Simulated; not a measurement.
# Y2C: a relaxation

The task is a relaxation on Y2C. The structure is shown as the input types it.

Program: an electronic-structure code. Level of theory: Kohn-Sham DFT, with the functional, basis and potentials that each input names. These are calculated values, not measurements.

### 1 The system as given

It takes space group R-3m (No. 166, trigonal). Conventional cell: a = 3.140 Å, b = 3.140 Å, c = 15.561 Å, α = 90.00°, β = 90.00°, γ = 120.00°. Around Y (site symmetry 3m) lie 3 C at 2.16 Å. C (site symmetry -3m) has 6 Y at 2.16 Å in its first shell of neighbours.

Coordinates:

```
CELL_PARAMETERS angstrom
1.56998 0.90643 5.18704
-1.56998 0.90643 5.18704
0.00000 -1.81286 5.18704
ATOMIC_POSITIONS crystal
Y 0.25793 0.25793 0.25793
Y 0.74207 0.74207 0.74207
C 0.00000 0.00000 0.00000
```

### 2 Input and run

Contents of input.yaml:

```yaml
crystal:
  lattice:
    - [1.5699847481, 0.9064311169, 5.1870397628]
    - [-1.5699847481, 0.9064311169, 5.1870397628]
    - [0.0, -1.8128622339, 5.1870397628]
  atoms:
    - { symbol: "Y", position: [0.25793, 0.25793, 0.25793] }
    - { symbol: "Y", position: [0.74207, 0.74207, 0.74207] }
    - { symbol: C, position: [0.0, 0.0, 0.0] }
kpoints:
  mp_grid: { grid: [12, 12, 12] }
scf:
  occupations: { method: fermi_dirac, width: 0.05 }
  max_iter: 80
hamiltonian:
  xc: gga
  pseudopotentials: { kind: paw }
output:
  forces: true
  stress: true
relax:
  f_tol: 0.01
  max_steps: 30
  cell: { stress_tol: 0.29, fix: [volume] }
```

The run is started by

```console
$ dft run input.yaml --threads 1 --pin off --max-ram 3072MiB --backend cpu --events-out ev --progress --plain --runs-dir out
```

Log:

```text
Error: YAML parse error: error: line 16 column 7: hamiltonian.xc: unknown variant `gga`, expected one of `lda`, `lda-pw`, `pw92`, `pbe`, `pbesol`, `rpbe`, `revpbe`, `blyp`, `pbe0`, `revpbe0`, `b3lyp`, `b3lyp5`, `hse06`, `wpbeh`, `hiss`, `lc_wpbe`, `cam_b3lyp`, `hf`, `r2scan`, `r2scanh`, `r2scan0`, `r2scan50`
  --> <input>:16:7
   |
14 |   max_iter: 80
15 | hamiltonian:
16 |   xc: gga
   |       ^ hamiltonian.xc: unknown variant `gga`, expected one of `lda`, `lda-pw`, `pw92`, `pbe`, `pbesol`, `rpbe`, `revpbe`, `blyp`, `pbe0`, `revpbe0`, `b3lyp`, `b3lyp5`, `hse06`, `wpbeh`, `hiss`, `lc_wpbe`, `cam_b3lyp`, `hf`, `r2scan`, `r2scanh`, `r2scan0`, `r2scan50`
17 |   pseudopotentials: { kind: paw }
18 | output:
   |
```

Wall time 0.02 s (1 thread of Intel Xeon 6975P-C (Granite Rapids), shared host); peak memory 0.03 GiB.

### 3 What went wrong

The program refused the input before any cycle. The line that matters: «line 16 column 7: hamiltonian.xc: unknown variant `gga`, expected one of `lda`, `lda-pw`, `pw92`, `pbe`, `pbesol`, `rpbe`, `revpbe`, `blyp`, ...»

In the input, hamiltonian.xc is gga. The functional or method isn't one that the program knows by that name.

Fix: set hamiltonian.xc to pbesol. Any name on the list would pass the check; a listed functional of a like name need not be the same functional.

### 4 The mended run

Besides the cure, the input differs in scf.max_iter.

Edit input.yaml of step 2 so:

```diff
@@ -13,5 +13,4 @@
   occupations: { method: fermi_dirac, width: 0.05 }
-  max_iter: 80
 hamiltonian:
-  xc: gga
+  xc: pbesol
   pseudopotentials: { kind: paw }
```

The run is started by

```console
$ dft run input.yaml --threads 1 --pin off --max-ram 3072MiB --backend cpu --events-out ev --progress --plain --runs-dir out
```

From the output:

```text
[...]
Basis set: ecut = 420 eV, 857 PW (Γ), FFT grids on a1−a3, a2−a3, a3, exchange–correlation on 48×48×80 points (8 copies of the dense FFT grid, shifted against one another)
[...]
k-points: 189 of 1728
[...]
SCF iter   1: F=—  HF=-7834.594194 eV  |F-HF|=—  |Δ(HF+E_count)|=         —  Δρ=1.12e-2  dr2=5.25e-2  ethr=1.77e-3  ⟨swp⟩=5.9  Hψ=15731  notcnv=0
preconditioner: auto → Kerker (q_TF=auto, 2.497 Å⁻¹)  [metal: Δε(μ)=0.013 eV  Ē_g=15.590 eV  σ=0.050 eV  W_gap=0.06  n_scr=16 (ndim 8)  ℏωp=26.2 eV  f_vac=0.000  D(μ)=1.98/eV (n_scr^D=22)]
SCF iter   2: F=—  HF=-7834.583322 eV  |F-HF|=—  |Δ(HF+E_count)|=   1.09e-2  Δρ=5.76e-3  dr2=1.93e-2  ethr=2.02e-4  ⟨swp⟩=1.4  Hψ=4845  notcnv=0
[...]
relax step   1: F+E_penalty+E_count = -7834.57873789 eV  Δ(F+E_penalty+E_count) = +0.000e0 eV  max|allowed force component| = 4.702e0 eV/Å  Δτ_max = 0.0000 Å  P = +62.682 GPa  Ω = 44.290 Å³  fix = [volume]  reactions: volume +62.682 GPa  (6 SCF iters, dr2 thre
[...]
relax step   2: F+E_penalty+E_count = -7835.22099445 eV  Δ(F+E_penalty+E_count) = -6.423e-1 eV  max|allowed force component| = 9.181e-1 eV/Å  Δτ_max = 0.1954 Å  P = +41.472 GPa  Ω = 44.290 Å³  fix = [volume]  reactions: volume +41.472 GPa  (7 SCF iters, dr2 th
Basis set: ecut = 420 eV, 881 PW (Γ), FFT grids on a1−a3, a2−a3, a3, exchange–correlation on 48×48×80 points (8 copies of the dense FFT grid, shifted against one another)
[...]
relax step   3: F+E_penalty+E_count = -7835.33195661 eV  Δ(F+E_penalty+E_count) = -1.110e-1 eV  max|allowed force component| = 1.247e-1 eV/Å  Δτ_max = 0.0073 Å  P = +42.137 GPa  Ω = 44.290 Å³  energy of the carried Pulay correction = +7.283e-16 eV  fix = [volu
Basis set: ecut = 420 eV, 861 PW (Γ), FFT grids on a1−a3, a2−a3, a3, exchange–correlation on 48×48×80 points (8 copies of the dense FFT grid, shifted against one another)
[...]
relax step   4: F+E_penalty+E_count = -7835.36535509 eV  Δ(F+E_penalty+E_count) = -3.340e-2 eV  max|allowed force component| = 1.562e-1 eV/Å  Δτ_max = 0.0193 Å  P = +40.268 GPa  Ω = 44.290 Å³  fix = [volume]  reactions: volume +40.268 GPa  (5 SCF iters, dr2 th
Basis set: ecut = 420 eV, 879 PW (Γ), FFT grids on a1−a3, a2−a3, a3, exchange–correlation on 48×48×80 points (8 copies of the dense FFT grid, shifted against one another)
[...]
relax step   5: F+E_penalty+E_count = -7835.38752106 eV  Δ(F+E_penalty+E_count) = -2.217e-2 eV  max|allowed force component| = 1.307e-1 eV/Å  Δτ_max = 0.0316 Å  P = +37.918 GPa  Ω = 44.290 Å³  energy of the carried Pulay correction = +1.156e-17 eV  fix = [volu
Basis set: ecut = 420 eV, 867 PW (Γ), FFT grids on a1−a3, a2−a3, a3, exchange–correlation on 48×48×80 points (8 copies of the dense FFT grid, shifted against one another)
[...]
SCF iter   4: F=-7835.394572 eV  HF=-7835.394572 eV  |F-HF|=3.38e-10  |Δ(HF+E_count)|=   2.99e-7  Δρ=1.80e-6  dr2=4.01e-10  ethr=3.88e-12  ⟨swp⟩=3.7  Hψ=13077  notcnv=0
[...]
relax step   7: F+E_penalty+E_count = -7835.39457168 eV  Δ(F+E_penalty+E_count) = -5.519e-3 eV  max|allowed force component| = 2.813e-3 eV/Å  Δτ_max = 0.0000 Å  P = +38.421 GPa  Ω = 44.290 Å³  fix = [volume]  reactions: volume +38.421 GPa  stress off target by
[...]
SCF converged after 4 iterations
Free energy (F): -7835.394572 eV
[...]
E sigma→0 (E₀):  -7835.383577 eV
[...]
Fermi energy:    15.953578 eV
[...]
  P = ⅓ Tr σ = 38.4207 GPa (384.207 kbar)
--- Relaxed structure (6 steps of the walk, 6 accepted, 1 SCFs on fresh bases) ---
[...]
```

Run time: 31 s. Hardware: 1 thread of Intel Xeon 6975P-C (Granite Rapids), shared host; peak memory 0.48 GiB.

### 5 Results

| quantity | value |
| --- | --- |
| first try | refused |
| cause | unknown functional or method |
| second try | converged |
| energy (zero set by the potentials) | -7835.3946 eV |
| pressure | 38.42 GPa |
| gap on the mesh | none (metal on this mesh) |
| largest force | 0.003 eV/Å |

With the input mended the run converges. 
